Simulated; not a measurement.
# LiZr3N2: from a guess to a relaxed structure, part 3 of 4

The task: take a trial cell of LiZr3N2 to zero force and stress.

DFT PBE, scalar-relativistic, plane waves, PAW.

## Step 4: Another rough relaxation

The end of the coarse run is made exact in the group found at a tolerance of 0.06 Å and reduced to its primitive cell.

input.yaml

```yaml
crystal:
  lattice:
    - [3.029215117, -5.566159736, 0.0]
    - [3.029215117, 5.566159736, 0.0]
    - [0.0, 0.0, 3.1446608638]
  atoms:
    - { symbol: Li, position: [0.5, 0.5, 0.0] }
    - { symbol: Zr, position: [0.2570186426, 0.7429813574, 0.0] }
    - { symbol: Zr, position: [0.7429813574, 0.2570186426, 0.0] }
    - { symbol: Zr, position: [0.0, 0.0, 0.5] }
    - { symbol: "N", position: [0.0, 0.5, 0.5] }
    - { symbol: "N", position: [0.5, 0.0, 0.5] }
basis:
  ecutwfc: 420
kpoints:
  mp_grid: { grid: [4, 4, 6] }
hamiltonian:
  xc: pbe
scf:
  occupations: { method: gaussian, width: 0.1 }
  lower_state_search: "off"
output:
  forces: true
  stress: true
  eigenvalues: true
relax:
  adjacent_minimum: "off"
  f_tol: 0.04
  max_steps: 70
  cell: { stress_tol: 0.4 }
```

Run with:

```
dft run input.yaml --threads 1 --pin off --max-ram 2560MiB --backend cpu --events-out ev --progress --plain --runs-dir out
```

The program printed (excerpt; [...] marks lines left out):

```text
[...]
relax step   4: F+E_penalty+E_count = -13527.35258889 eV  Δ(F+E_penalty+E_count) = -3.851e-4 eV  max|allowed force component| = 1.620e-2 eV/Å  Δτ_max = 0.0000 Å  P = +0.015 GPa  Ω = 106.350 Å³  stress off target by 3.44e-2 GPa  SCF on the basis re-selected at this cell (its energy is not [...]
SCF converged after 7 iterations
Free energy (F): -13527.352589 eV
[...]
E sigma→0 (E₀):  -13527.345830 eV
[...]
    - [0.0, 0.0, 3.1336832677000634]
  atoms:
    - { symbol: Li, position: [0.5, 0.5, 0.0] }
    - { symbol: Zr, position: [0.25685812400642094, 0.7431418759935793, 0.0] }
    - { symbol: Zr, position: [0.7431418759935793, 0.25685812400642094, 0.0] }
    - { symbol: Zr, position: [3.246409924462112e-21, -3.2464099244620873e-21, 0.5000000000000001] }
    - { symbol: N, position: [-5.551115123125783e-17, 0.5, 0.5000000000000001] }
    - { symbol: N, position: [0.5, -5.551115123125783e-17, 0.5000000000000001] }
```

It took 44 s on 1 thread of Intel Xeon at 2.50GHz (Skylake/Cascade Lake), shared host; peak memory 0.45 GiB.

## Step 5: Spin check on a coarse mesh

input.yaml

```yaml
crystal:
  lattice:
    - [3.0395621649, -5.5826785447, 0.0]
    - [3.0395621649, 5.5826785447, 0.0]
    - [0.0, 0.0, 3.1336832677]
  atoms:
    - { symbol: Li, position: [0.5, 0.5, 0.0] }
    - { symbol: Zr, position: [0.256858124, 0.743141876, 0.0], spin: 1.0 }
    - { symbol: Zr, position: [0.743141876, 0.256858124, 0.0], spin: 1.0 }
    - { symbol: Zr, position: [0.0, 0.0, 0.5], spin: 1.0 }
    - { symbol: "N", position: [0.0, 0.5, 0.5] }
    - { symbol: "N", position: [0.5, 0.0, 0.5] }
basis:
  ecutwfc: 420
kpoints:
  mp_grid: { grid: [4, 4, 6] }
hamiltonian:
  xc: pbe
scf:
  occupations: { method: gaussian, width: 0.1 }
  lower_state_search: "off"
output:
  forces: true
  stress: true
  eigenvalues: true
  populations: true
magnetization:
  spin_polarized: true
```

Run with:

```
dft run input.yaml --threads 1 --pin off --max-ram 2560MiB --backend cpu --events-out ev --progress --plain --runs-dir out
```

The program printed (excerpt; [...] marks lines left out):

```text
[...]
SCF converged after 18 iterations
Magnetization: -0.0000 μB (24.5000 up, 24.5000 down)
Absolute magnetization: 0.0000 μB (∫|ρ↑−ρ↓|, with the PAW one-centre terms)
Spin contamination: 0.0000 ħ² per cell (⟨S²⟩ above its minimum at these occupations)
[...]
       -0.000000       0.034377       0.000000
        0.000000       0.000000       0.000592
  P = ⅓ Tr σ = 0.0154 GPa (0.154 kbar)
--- Band table (eV; the first three rows and the last of 56) ---
[...]
--- Löwdin populations: 6 sites ---
  site symbol       q [e]    m [muB]
     0     Li      2.6680    -0.0000
     1     Zr     11.4723     0.0000
     2     Zr     11.4723     0.0000
     3     Zr     11.7032    -0.0000
     4      N      5.7029    -0.0000
     5      N      5.7029    -0.0000
  spilling = 0.005678 (of n_electrons = 49.000000)
```

Run time: 45 s. Hardware: 1 thread of Intel Xeon at 2.50GHz (Skylake/Cascade Lake), shared host; peak memory 0.49 GiB.

Per atom:

```csv
atom,Löwdin electrons
Li1,2.67
Zr2,11.47
Zr3,11.47
Zr4,11.70
N5,5.70
N6,5.70
```

The Löwdin counts miss 0.28 of the 49 electrons, which the atomic orbitals do not span, so they are no charges.

The same cell is solved with trial moments on Zr. The largest site moment that stays is 0.00 μB and the cell's total 0.00 μB. The workflow keeps spin only above 0.25 μB on a site, so the next run goes without spin.

## Step 6: Final relaxation

The end of the coarse run is made exact in the group found at a tolerance of 0.06 Å and reduced to its primitive cell.

input.yaml

```yaml
crystal:
  lattice:
    - [3.0395621649, -5.5826785447, 0.0]
    - [3.0395621649, 5.5826785447, 0.0]
    - [0.0, 0.0, 3.1336832677]
  atoms:
    - { symbol: Li, position: [0.5, 0.5, 0.0] }
    - { symbol: Zr, position: [0.256858124, 0.743141876, 0.0] }
    - { symbol: Zr, position: [0.743141876, 0.256858124, 0.0] }
    - { symbol: Zr, position: [0.0, 0.0, 0.5] }
    - { symbol: "N", position: [0.0, 0.5, 0.5] }
    - { symbol: "N", position: [0.5, 0.0, 0.5] }
basis:
  ecutwfc: 420
kpoints:
  mp_grid: { grid: [8, 8, 12] }
hamiltonian:
  xc: pbe
scf:
  occupations: { method: gaussian, width: 0.1 }
output:
  forces: true
  stress: true
  eigenvalues: true
relax:
  adjacent_minimum: "off"
  f_tol: 0.01
  max_steps: 80
  cell: { stress_tol: 0.05 }
```

Run with:

```
dft run input.yaml --threads 1 --pin off --max-ram 2560MiB --backend cpu --events-out ev --progress --plain --runs-dir out
```

The program printed:

```text
Warning: RAYON_NUM_THREADS=1 ignored (pool sized by the plan → 1); use --threads N
[... 10 set-up lines as earlier in the session ...]
Crystal: 6 atoms, lattice volume = 106.350 Å³
Basis set: ecut = 420 eV, 2083 PW (Γ), exchange–correlation on 90×90×48 points (8 copies of the dense FFT grid, shifted against one another)
Bands: 31, of which v1, the nominal top of the filled ones, is band 25 counted from 1 (24 counted from 0)
[... 1 set-up line as earlier in the session ...]
Space group: Cmmm (ITA 65), of the structure as read, at distance tolerance 4.7e-5 Å
k-points: 147 of 768
[... 10 set-up lines as earlier in the session ...]
SCF iter   1: F=—  HF=-13527.353356 eV  |F-HF|=—  |Δ(HF+E_count)|=         —  Δρ=7.09e-3  dr2=6.94e-2  ethr=1.77e-3  ⟨swp⟩=4.7  Hψ=18434  notcnv=0
preconditioner: auto → Kerker (q_TF=auto, 2.398 Å⁻¹)  [metal: Δε(μ)=0.014 eV  Ē_g=6.477 eV  σ=0.100 eV  W_gap=0.08  n_scr=32 (ndim 8)  ℏωp=17.3 eV  f_vac=0.000  D(μ)=3.80/eV (n_scr^D=32)]
SCF iter   2: F=—  HF=-13527.342141 eV  |F-HF|=—  |Δ(HF+E_count)|=   1.12e-2  Δρ=3.45e-3  dr2=1.83e-2  ethr=1.42e-4  ⟨swp⟩=1.5  Hψ=5820  notcnv=0  defer=2
SCF iter   3: F=—  HF=-13527.338871 eV  |F-HF|=—  |Δ(HF+E_count)|=   3.27e-3  Δρ=9.02e-4  dr2=1.92e-3  ethr=3.73e-5  ⟨swp⟩=2.4  Hψ=5394  notcnv=0  defer=2
SCF iter   4: F=—  HF=-13527.338565 eV  |F-HF|=—  |Δ(HF+E_count)|=   3.06e-4  Δρ=2.33e-4  dr2=1.14e-4  ethr=3.93e-6  ⟨swp⟩=2.1  Hψ=5085  notcnv=0  defer=2
SCF iter   5: F=—  HF=-13527.338556 eV  |F-HF|=—  |Δ(HF+E_count)|=   9.64e-6  Δρ=6.60e-5  dr2=6.42e-6  ethr=2.32e-7  ⟨swp⟩=2.1  Hψ=5194  notcnv=0  defer=2
SCF iter   6: F=—  HF=-13527.338574 eV  |F-HF|=—  |Δ(HF+E_count)|=   1.86e-5  Δρ=1.79e-5  dr2=5.29e-7  ethr=1.31e-8  ⟨swp⟩=2.1  Hψ=7033  notcnv=0  defer=2
SCF iter   7: F=-13527.338574 eV  HF=-13527.338574 eV  |F-HF|=3.59e-9  |Δ(HF+E_count)|=   3.84e-8  Δρ=4.77e-6  dr2=2.92e-8  ethr=2.04e-10  ⟨swp⟩=8.3  Hψ=18825  notcnv=0
SCF 1 converged in 7 iterations: F = -13527.338574 eV  dr2 = 2.92e-8
relax step   1: F+E_penalty+E_count = -13527.33857431 eV  Δ(F+E_penalty+E_count) = +0.000e0 eV  max|allowed force component| = 3.860e-2 eV/Å  Δτ_max = 0.0000 Å  P = +0.063 GPa  Ω = 106.350 Å³  (7 SCF iters, dr2 threshold 1.00e-7 eV, accepted)
Crystal: 6 atoms, lattice volume = 106.661 Å³
Basis set: ecut = 420 eV, 2091 PW (Γ), exchange–correlation on 90×90×48 points (8 copies of the dense FFT grid, shifted against one another)
[... 2 set-up lines as earlier in the session ...]
iter 1 solved again at ethr=3.55e-6 eV; its pass at ethr=3.10e-3 eV (dr2=1.74e-3 eV) is discarded
SCF iter   1: F=—  HF=-13527.339246 eV  |F-HF|=—  |Δ(HF+E_count)|=         —  Δρ=8.96e-4  dr2=1.72e-3  ethr=3.55e-6  ⟨swp⟩=2.1  Hψ=22267  notcnv=0
preconditioner: auto → Kerker (q_TF=auto, 2.397 Å⁻¹)  [metal: Δε(μ)=0.010 eV  Ē_g=6.414 eV  σ=0.100 eV  W_gap=0.05  n_scr=32 (ndim 8)  ℏωp=17.2 eV  f_vac=0.000  D(μ)=3.72/eV (n_scr^D=32)]
SCF iter   2: F=—  HF=-13527.339024 eV  |F-HF|=—  |Δ(HF+E_count)|=   2.22e-4  Δρ=4.92e-4  dr2=6.32e-4  ethr=3.51e-6  ⟨swp⟩=1.1  Hψ=4566  notcnv=0
SCF iter   3: F=—  HF=-13527.338891 eV  |F-HF|=—  |Δ(HF+E_count)|=   1.33e-4  Δρ=1.05e-4  dr2=3.08e-5  ethr=1.29e-6  ⟨swp⟩=2.0  Hψ=5052  notcnv=0
SCF iter   4: F=—  HF=-13527.338900 eV  |F-HF|=—  |Δ(HF+E_count)|=   8.44e-6  Δρ=4.60e-5  dr2=4.57e-6  ethr=6.29e-8  ⟨swp⟩=2.0  Hψ=5934  notcnv=0
SCF iter   5: F=—  HF=-13527.338899 eV  |F-HF|=—  |Δ(HF+E_count)|=   8.63e-7  Δρ=1.58e-5  dr2=3.66e-7  ethr=9.33e-9  ⟨swp⟩=2.0  Hψ=6250  notcnv=0
SCF iter   6: F=-13527.338899 eV  HF=-13527.338899 eV  |F-HF|=1.83e-9  |Δ(HF+E_count)|=   3.70e-8  Δρ=4.12e-6  dr2=2.14e-8  ethr=3.81e-10  ⟨swp⟩=4.3  Hψ=13459  notcnv=0
SCF 2 converged in 6 iterations: F = -13527.338899 eV  dr2 = 2.14e-8
relax step   2: F+E_penalty+E_count = -13527.33889865 eV  Δ(F+E_penalty+E_count) = -3.243e-4 eV  max|allowed force component| = 8.901e-3 eV/Å  Δτ_max = 0.0076 Å  P = -0.101 GPa  Ω = 106.661 Å³  energy of the carried Pulay correction = -3.403e-4 eV  (6 SCF iters, dr2 threshold 1.87e-7 eV, accepted)
Crystal: 6 atoms, lattice volume = 106.635 Å³
iter 1 solved again at ethr=5.95e-7 eV; its pass at ethr=3.10e-3 eV (dr2=2.91e-4 eV) is discarded
SCF iter   1: F=—  HF=-13527.339154 eV  |F-HF|=—  |Δ(HF+E_count)|=         —  Δρ=3.45e-4  dr2=3.05e-4  ethr=5.95e-7  ⟨swp⟩=2.0  Hψ=21926  notcnv=0
preconditioner: auto → Kerker (q_TF=auto, 2.397 Å⁻¹)  [metal: Δε(μ)=0.010 eV  Ē_g=6.419 eV  σ=0.100 eV  W_gap=0.05  n_scr=32 (ndim 8)  ℏωp=17.2 eV  f_vac=0.000  D(μ)=3.73/eV (n_scr^D=32)]
SCF iter   2: F=—  HF=-13527.339116 eV  |F-HF|=—  |Δ(HF+E_count)|=   3.76e-5  Δρ=1.76e-4  dr2=9.25e-5  ethr=5.95e-7  ⟨swp⟩=1.1  Hψ=4569  notcnv=0
SCF iter   3: F=—  HF=-13527.339115 eV  |F-HF|=—  |Δ(HF+E_count)|=   1.56e-6  Δρ=5.39e-5  dr2=5.79e-6  ethr=1.89e-7  ⟨swp⟩=2.0  Hψ=4946  notcnv=0
SCF iter   4: F=—  HF=-13527.339113 eV  |F-HF|=—  |Δ(HF+E_count)|=   1.29e-6  Δρ=1.68e-5  dr2=6.53e-7  ethr=1.18e-8  ⟨swp⟩=2.0  Hψ=6179  notcnv=0
iter 5 did not close the SCF: its close was put off for the readings that it lacked (scf_convergence_deferred on its scf_iter line)
SCF iter   5: F=-13527.339113 eV  HF=-13527.339113 eV  |F-HF|=3.19e-8  |Δ(HF+E_count)|=   9.88e-8  Δρ=5.23e-6  dr2=5.55e-8  ethr=1.33e-9  ⟨swp⟩=2.0  Hψ=5358  notcnv=0
SCF iter   6: F=-13527.339113 eV  HF=-13527.339113 eV  |F-HF|=7.93e-10  |Δ(HF+E_count)|=   9.22e-9  Δρ=1.31e-6  dr2=2.62e-9  ethr=1.13e-10  ⟨swp⟩=2.0  Hψ=14005  notcnv=0
SCF 3 converged in 6 iterations: F = -13527.339113 eV  dr2 = 2.62e-9
relax step   3: F+E_penalty+E_count = -13527.33911329 eV  Δ(F+E_penalty+E_count) = -2.146e-4 eV  max|allowed force component| = 1.090e-2 eV/Å  Δτ_max = 0.0020 Å  P = -0.056 GPa  Ω = 106.635 Å³  energy of the carried Pulay correction = -3.121e-4 eV  (6 SCF iters, dr2 threshold 2.59e-7 eV, accepted)
Crystal: 6 atoms, lattice volume = 106.555 Å³
iter 1 solved again at ethr=3.08e-7 eV; its pass at ethr=3.10e-3 eV (dr2=1.51e-4 eV) is discarded
SCF iter   1: F=—  HF=-13527.339265 eV  |F-HF|=—  |Δ(HF+E_count)|=         —  Δρ=2.34e-4  dr2=1.52e-4  ethr=3.08e-7  ⟨swp⟩=1.6  Hψ=18508  notcnv=0
preconditioner: auto → Kerker (q_TF=auto, 2.397 Å⁻¹)  [metal: Δε(μ)=0.010 eV  Ē_g=6.421 eV  σ=0.100 eV  W_gap=0.05  n_scr=32 (ndim 8)  ℏωp=17.3 eV  f_vac=0.000  D(μ)=3.72/eV (n_scr^D=32)]
SCF iter   2: F=—  HF=-13527.339251 eV  |F-HF|=—  |Δ(HF+E_count)|=   1.41e-5  Δρ=1.24e-4  dr2=4.75e-5  ethr=3.08e-7  ⟨swp⟩=1.1  Hψ=4566  notcnv=0
SCF iter   3: F=—  HF=-13527.339261 eV  |F-HF|=—  |Δ(HF+E_count)|=   1.01e-5  Δρ=1.75e-5  dr2=8.26e-7  ethr=9.68e-8  ⟨swp⟩=2.0  Hψ=5040  notcnv=0
SCF iter   4: F=—  HF=-13527.339261 eV  |F-HF|=—  |Δ(HF+E_count)|=   6.30e-7  Δρ=7.12e-6  dr2=1.10e-7  ethr=1.69e-9  ⟨swp⟩=2.1  Hψ=5893  notcnv=0
iter 5 did not close the SCF: its close was put off for the readings that it lacked (scf_convergence_deferred on its scf_iter line)
SCF iter   5: F=-13527.339261 eV  HF=-13527.339261 eV  |F-HF|=4.05e-9  |Δ(HF+E_count)|=   1.91e-8  Δρ=2.38e-6  dr2=1.00e-8  ethr=2.25e-10  ⟨swp⟩=2.0  Hψ=5950  notcnv=0
SCF iter   6: F=-13527.339261 eV  HF=-13527.339261 eV  |F-HF|=1.58e-10  |Δ(HF+E_count)|=   1.64e-9  Δρ=6.03e-7  dr2=6.03e-10  ethr=2.04e-11  ⟨swp⟩=2.0  Hψ=14482  notcnv=0
SCF 4 converged in 6 iterations: F = -13527.339261 eV  dr2 = 6.03e-10
relax step   4: F+E_penalty+E_count = -13527.33926060 eV  Δ(F+E_penalty+E_count) = -1.473e-4 eV  max|allowed force component| = 8.562e-3 eV/Å  Δτ_max = 0.0021 Å  P = -0.010 GPa  Ω = 106.555 Å³  energy of the carried Pulay correction = -2.237e-4 eV  (6 SCF iters, dr2 threshold 1.51e-8 eV, accepted)
Initial wavefunctions: pseudopotential atomic-orbital guess (no wavefunctions were taken with the density)
iter 1 solved again at ethr=6.82e-8 eV; its pass at ethr=3.10e-3 eV (dr2=3.34e-5 eV) is discarded
SCF iter   1: F=—  HF=-13527.339476 eV  |F-HF|=—  |Δ(HF+E_count)|=         —  Δρ=1.78e-5  dr2=2.37e-8  ethr=6.82e-8  ⟨swp⟩=3.0  Hψ=32126  notcnv=0
preconditioner: auto → Kerker (q_TF=auto, 2.397 Å⁻¹)  [metal: Δε(μ)=0.010 eV  Ē_g=6.420 eV  σ=0.100 eV  W_gap=0.06  n_scr=32 (ndim 8)  ℏωp=17.3 eV  f_vac=0.000  D(μ)=3.72/eV (n_scr^D=32)]
SCF iter   2: F=—  HF=-13527.339494 eV  |F-HF|=—  |Δ(HF+E_count)|=   1.84e-5  Δρ=9.16e-6  dr2=5.56e-9  ethr=4.84e-11  ⟨swp⟩=2.1  Hψ=7927  notcnv=0
SCF iter   3: F=—  HF=-13527.339494 eV  |F-HF|=—  |Δ(HF+E_count)|=   3.24e-7  Δρ=8.92e-7  dr2=1.27e-10  ethr=1.13e-11  ⟨swp⟩=2.0  Hψ=6246  notcnv=0
iter 4 did not close the SCF: its close was put off for the readings that it lacked (scf_convergence_deferred on its scf_iter line)
SCF iter   4: F=-13527.339494 eV  HF=-13527.339494 eV  |F-HF|=1.82e-11  |Δ(HF+E_count)|=   2.12e-9  Δρ=1.23e-7  dr2=1.85e-11  ethr=1.00e-12  ⟨swp⟩=2.1  Hψ=5359  notcnv=0
iter 5 did not close the SCF: its close was put off for the readings that it lacked (scf_convergence_deferred on its scf_iter line)
SCF iter   5: F=-13527.339494 eV  HF=-13527.339494 eV  |F-HF|=1.82e-12  |Δ(HF+E_count)|=  1.64e-11  Δρ=3.04e-8  dr2=1.23e-12  ethr=1.00e-12  ⟨swp⟩=1.0  Hψ=4557  notcnv=0
iter 6 did not close the SCF: its close was put off for the readings that it lacked (scf_convergence_deferred on its scf_iter line)
SCF iter   6: F=-13527.339494 eV  HF=-13527.339494 eV  |F-HF|=0.00e0  |Δ(HF+E_count)|=  5.46e-12  Δρ=8.98e-9  dr2=1.25e-13  ethr=1.00e-12  ⟨swp⟩=1.0  Hψ=4557  notcnv=0
iter 7 did not close the SCF: its close was put off for the readings that it lacked (scf_convergence_deferred on its scf_iter line)
SCF iter   7: F=-13527.339494 eV  HF=-13527.339494 eV  |F-HF|=1.82e-12  |Δ(HF+E_count)|=  1.82e-12  Δρ=2.75e-9  dr2=1.04e-14  ethr=1.00e-12  ⟨swp⟩=1.0  Hψ=4557  notcnv=0
SCF iter   8: F=-13527.339494 eV  HF=-13527.339494 eV  |F-HF|=0.00e0  |Δ(HF+E_count)|=    0.00e0  Δρ=6.55e-10  dr2=9.79e-16  ethr=1.00e-12  ⟨swp⟩=1.8  Hψ=10183  notcnv=0
SCF 5 converged in 8 iterations: F = -13527.339494 eV  dr2 = 9.79e-16
relax step   5: F+E_penalty+E_count = -13527.33949447 eV  Δ(F+E_penalty+E_count) = -2.339e-4 eV  max|allowed force component| = 8.598e-3 eV/Å  Δτ_max = 0.0000 Å  P = -0.007 GPa  Ω = 106.555 Å³  stress off target by 3.95e-2 GPa  SCF on the basis re-selected at this cell (its energy is not comparable with the rows above)  (8 SCF iters)
basis re-selected at this cell: Δ(F+E_penalty+E_count) = -2.339e-4 eV, ΔP = +0.003 GPa vs the last step (what re-selecting the basis moved, of the pressure what is left beyond the Pulay correction that the steps carried, after the strain that the cell walked since its last selection, with what the two solves' SCF thresholds leave and, on support functions, any second-order correction that the steps lacked; it is no measure of the basis error at this ecutwfc). This SCF's stress stands 3.95e-2 GPa from its target on what of the cell is left free (relax.cell.stress_tol is 5.00e-2 GPa) and its largest allowed force component is 8.60e-3 eV/Å (relax.f_tol is 1.00e-2 eV/Å): within both
SCF converged after 8 iterations
Free energy (F): -13527.339494 eV
Harris-Foulkes:  -13527.339494 eV  (|F-HF|=0.00e0)
Internal energy: -13527.320905 eV  (E = F + TS)
E sigma→0 (E₀):  -13527.330200 eV
Entropy (-TS):   -0.018589 eV (-3.098 meV/atom)
Fermi energy:    10.568222 eV
--- Per-component energies (eV) ---
  E_band       = -469.102005
  E_kinetic    = 1280.654017
  E_local      = -3269.607851  (includes V_loc(G=0)·N_el)
  E_nonlocal   = 296.132023
  E_hartree    = 1126.203069
  E_xc         = -615.437047
  E_vxc        = -738.725430  (∫ρ·V_xc dr)
  E_paw        = -9136.107955  (= ΣΔE_a)
  E_vpaw       = -289.961188  (= ΣTr[D̂ρ^β])
  E_aug_tail   = 0.000285  (compensation charges beyond the density's cutoff)
  E_ewald      = -3209.157447
  E_smearing   = -0.018589  (= −TS)
  E_closure    = -0.000000  (closes the sum)
  Σ components = -13527.339494   (vs F -13527.339494, Δ=0.00e0)
--- Forces (eV/Å), atoms counted from 1 ---
  atom   1  Li     0.00000000     0.00000000     0.00000000
  atom   2  Zr     0.00000000    -0.00859811     0.00000000
  atom   3  Zr     0.00000000     0.00859811     0.00000000
  atom   4  Zr     0.00000000     0.00000000     0.00000000
  atom   5  N      0.00000000     0.00000000     0.00000000
  atom   6  N      0.00000000    -0.00000000     0.00000000
  max |Σ_I F_I| component: 4.73e-30 eV/Å
--- Stress (GPa, compression-positive) ---
        0.023952      -0.000000       0.000000
       -0.000000      -0.039533       0.000000
        0.000000       0.000000      -0.005173
  P = ⅓ Tr σ = -0.0069 GPa (-0.069 kbar)
--- Band table (eV; the first three rows and the last of 147) ---
  k-point 0: bands = ["-38.8244", "-38.3117", "-38.2152", "-35.8602", "-17.0793", "-16.9495", "-16.9495", "-16.3585", "-16.3550", "-16.3444", "-16.0906", "-16.0163", "-15.9439", "-4.3546", "-2.3943", "4.4292", "5.5732", "5.9367", "6.8428", "6.8938", "8.8134", "8.8514", "8.9724", "9.6043", "10.6398", "10.8071", "11.1152", "12.2466", "12.4384", "13.4808", "13.5631"]
  k-point 1: bands = ["-38.8205", "-38.3069", "-38.2105", "-35.8599", "-17.0625", "-16.9451", "-16.9407", "-16.4035", "-16.3588", "-16.3333", "-16.1569", "-16.0083", "-15.9967", "-4.2361", "-2.5369", "4.6281", "5.7567", "6.0149", "6.8378", "6.9670", "8.0604", "8.6274", "9.5320", "9.7183", "10.6830", "10.7667", "11.1754", "12.0527", "12.0878", "13.2403", "13.5973"]
  k-point 2: bands = ["-38.8097", "-38.2936", "-38.1978", "-35.8591", "-17.0161", "-16.9331", "-16.9169", "-16.5172", "-16.3607", "-16.3514", "-16.3020", "-16.1369", "-15.9863", "-3.9091", "-2.9017", "5.1875", "6.2390", "6.2468", "6.6852", "7.0769", "7.4136", "7.8813", "9.8864", "10.2810", "10.5362", "10.9502", "11.3463", "11.4195", "11.8337", "12.8587", "13.6927"]
  k-point 146: bands = ["-38.7651", "-38.2384", "-38.1454", "-35.8555", "-17.0852", "-16.9581", "-16.8838", "-16.8170", "-16.7135", "-16.7066", "-16.3375", "-16.2843", "-15.8948", "-4.1454", "-2.4099", "4.5286", "5.5179", "5.9339", "7.8036", "7.8885", "7.9450", "8.7767", "9.9582", "10.3660", "10.4740", "10.9480", "11.4424", "11.9722", "12.9672", "13.0253", "13.1272"]
--- Relaxed structure (4 steps of the walk, 4 accepted, 1 SCFs on fresh bases) ---
  F+E_penalty+E_count = -13527.33949447 eV   max|allowed force component| = 8.598e-3 eV/Å   (the final SCF, on the basis selected at the relaxed cell)
  cell:  # Å, volume = 106.5545 Å³
    - [3.0395191108152297, -5.602323961016116, -6.011872533027189e-19]
    - [3.0395191108152297, 5.602323961016116, 6.011872533027174e-19]
    - [-8.120750947740974e-34, 3.3745995248424023e-19, 3.1287349908953]
  atoms:
    - { symbol: Li, position: [0.5, 0.5, -1.319145332596934e-35] }
    - { symbol: Zr, position: [0.2579035265822528, 0.7420964734177472, -2.0676704503034424e-19] }
    - { symbol: Zr, position: [0.7420964734177472, 0.2579035265822528, 2.0676704503034421e-19] }
    - { symbol: Zr, position: [-1.2947215974128923e-20, 1.2947215974129026e-20, 0.49999999999999983] }
    - { symbol: N, position: [2.7770634542729186e-17, 0.5, 0.49999999999999983] }
    - { symbol: N, position: [0.5, 2.7740516688528638e-17, 0.49999999999999983] }
```

Wall time 4.8 min (1 thread of Intel Xeon at 2.50GHz (Skylake/Cascade Lake), shared host); peak memory 0.68 GiB.

Step by step:

```
step  E - E(step 1) (eV/cell)  largest force component (eV/Å)  pressure (GPa)  volume (Å³)
   1                   0.0000                          0.0386            0.06       106.35
   2                  -0.0003                          0.0089           -0.10       106.66
   3                  -0.0005                          0.0109           -0.06       106.64
   4                  -0.0007                          0.0086           -0.01       106.55
   5                  -0.0009                          0.0086           -0.01       106.55
```

Step 1 is the start. Step 5 repeats the geometry before it on a plane-wave basis chosen anew for that cell, so its energy need not be comparable with the rows above.

Lengths and angles in the start's conventional setting:

|  | before | after | change |
| --- | --- | --- | --- |
| a (Å) | 6.079 | 6.079 | 0.0 % |
| b (Å) | 11.165 | 11.205 | +0.4 % |
| c (Å) | 3.134 | 3.129 | -0.2 % |
| volume (Å³/atom) | 17.73 | 17.76 | +0.2 % |
| shortest distance (Å) | 2.184 | 2.183 | -0.1 % |
| space group (0.01 Å) | Cmmm | Cmmm | same |

Forces and stress were held to the start's 8 operations: a distortion of lower symmetry was not tested.

[end of part 3 of 4]
